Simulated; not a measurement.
**MoNH (septet): trial inputs and their diagnosis**

2 inputs are run for MoNH (septet) as typed; the log has to tell whether the result can be used and what must change.

The runs use an electronic-structure code, Gaussian basis; the settings change from run to run.

21 further runs of the same task are left out: 3 for a known fault of the program, 7 that didn't finish, 11 set aside as unsound or not needed. Runs told in other sessions of the task aren't counted.

### 1 The geometry

The geometry is a PBE0/def2-TZVP stationary point (not a proven minimum). No spin-orbit coupling is included. Elements past krypton take def2 core potentials.

3 atoms, charge 0, spin multiplicity 7.

Atoms are counted from 1 here; the program's logs count them from 0.

Bond lengths: Mo1–N2 2.057 Å, N2–H3 1.028 Å. Angles: Mo1–N2–H3 115.2°.

### 2 Attempt 1

Input file in.yaml:

```yaml
crystal:
  periodic: [false, false, false]
  atoms:
    - {symbol: Mo, position_ang: [0.000000, 0.010781, 0.282315]}
    - {symbol: N, position_ang: [0.000000, -0.129244, -1.770393]}
    - {symbol: H, position_ang: [0.000000, 0.769802, -2.269895]}
basis:
  gaussian: {orbitals: def2-SVP}
magnetization: {spin_polarized: false, initial_magnetization: 6}
correlation: {method: mp2, frozen_orbitals: {Mo: 0}}
accuracy: high
```

Launch:

```sh
$ dft run in.yaml --threads 1 --pin off --events-out ev --progress --plain --max-ram 2393MiB
```

What it wrote:

```text
Functional definition: HF
  name "HF"
  cite "Fock, Z. Phys. 61, 126 (1930) doi:10.1007/BF01340294"
  parent pbe
  exchange = exact_x
  correlation = 0
Error: "frozen_orbitals" has no count for N
```

It took 0.03 s on 1 thread of Arm Neoverse V1, shared host.

What is wrong: The run was refused. The frozen-orbital counts are incomplete or too large. Fix: leave frozen_orbitals out, or give each element a count that its core has.

### 3 Attempt 2

Input file in.yaml:

```yaml
crystal:
  periodic: [false, false, false]
  atoms:
    - {symbol: Mo, position_ang: [0.300000, -0.079244, -1.770393]}
    - {symbol: N, position_ang: [0.000000, -0.129244, -1.770393]}
    - {symbol: H, position_ang: [0.000000, 0.769802, -2.269895]}
basis:
  gaussian: {orbitals: def2-SVP}
magnetization: {spin_polarized: false, initial_magnetization: 6}
hamiltonian: {xc: {name: B3LYP}}
correlation: {method: ccsd, electrons: all, diis_vectors: 12}
output: {forces: true}
```

The command is unchanged.

What it wrote:

```text
Functional definition: B3LYP
  name "B3LYP"
  cite "Stephens, Devlin, Chabalowski & Frisch, J. Phys. Chem. 98, 11623 (1994) doi:10.1021/j100096a001"
  cite "Becke, Phys. Rev. A 38, 3098 (1988) doi:10.1103/PhysRevA.38.3098"
  cite "Lee, Yang & Parr, Phys. Rev. B 37, 785 (1988) doi:10.1103/PhysRevB.37.785"
  cite "Vosko, Wilk & Nusair, Can. J. Phys. 58, 1200 (1980) doi:10.1139/p80-159"
  parameter a0 = 0.2
  parameter ax = 0.72
  parameter ac = 0.81
  exchange = (1 - a0 - ax)*slater_x + ax*b88_x + a0*exact_x
  correlation = (1 - ac)*vwn_rpa_c + ac*lyp_c
518 factors; integrals over basis functions are off by at most 5.6e-4 eV
mean field evaluation 1: about -1092.1376 eV, gradient 6.7e1 eV
mean field evaluation 2: about -1092.7646 eV, gradient 6.6e1 eV
mean field evaluation 4: about -1098.3245 eV, gradient 9.3e0 eV
mean field evaluation 8: about -1098.5298 eV, gradient 3.8e-1 eV
mean field evaluation 16: about -1098.5304 eV, gradient 4.8e-5 eV
mean field -1098.53037622 eV, -40.3702467156 hartree, gradient 6.6e-6 eV, S^2 12.000000; 0 other end points of the search recorded, 0 dependent functions left out
mean field evaluation 32: about -1073.4252 eV, gradient 2.1e-4 eV
reference -1073.04823072 eV, -39.4337951409 hartree; 14, 8 occupied and 36, 42 virtual orbitals, 518 factors
second order -7.65547600 eV of doubles, -0.29796168 eV of singles
cycle   1  -7.77809969 eV  change    1.7e-1 eV  update   3.7e-2
cycle   2  -7.89269116 eV  change   -1.1e-1 eV  update   9.9e-3
cycle   3  -7.90011317 eV  change   -7.4e-3 eV  update   3.6e-3
cycle   4  -7.89876980 eV  change    1.3e-3 eV  update   1.3e-3
cycle   5  -7.89927025 eV  change   -5.0e-4 eV  update   6.9e-4
cycle   6  -7.89942181 eV  change   -1.5e-4 eV  update   4.4e-4
cycle   7  -7.89937503 eV  change    4.7e-5 eV  update   2.2e-4
cycle   8  -7.89938989 eV  change   -1.5e-5 eV  update   6.1e-5
cycle   9  -7.89939255 eV  change   -2.7e-6 eV  update   1.9e-5
cycle  10  -7.89939381 eV  change   -1.3e-6 eV  update   6.4e-6
cycle  11  -7.89939327 eV  change    5.4e-7 eV  update   2.0e-6
cycle  12  -7.89939316 eV  change    1.1e-7 eV  update   5.9e-7
the calculation of the forces begins
Total energy: -1080.94762388 eV, -39.7240924851 hartree
Atom 0 at     0.300000    -0.079244    -1.770393 Å, force 16188.109681  2662.765172    19.586315 eV/Å
Atom 1 at     0.000000    -0.129244    -1.770393 Å, force -16176.346174 -2694.757825    -0.722197 eV/Å
Atom 2 at     0.000000     0.769802    -2.269895 Å, force   -11.763507    31.992653   -18.864118 eV/Å
Dipole moment:    -0.247231     0.204501    -0.136512 e Å
```

It took 12 s on 1 thread of Arm Neoverse V1, shared host.

Diagnosis: The run converged, which proves nothing about the input. One atom lies on top of another. The shortest distance is 0.30 Å, against 1.03 Å in the geometry of step 1. Its energy belongs to another geometry. Fix: restore its position.

### 4 Summary

| attempt | level | ended | cause | time |
| --- | --- | --- | --- | --- |
| 1 | MP2 on ROHF/def2-SVP | refused | the frozen-orbital counts are incomplete or too large | 0.03 s |
| 2 | CCSD/def2-SVP | converged | one atom lies on top of another | 12 s |

1 refused, 1 converged. The input that converges on a wrong geometry or spin is the dangerous one: no error points at it, so geometry and ⟨S²⟩ have to be checked.
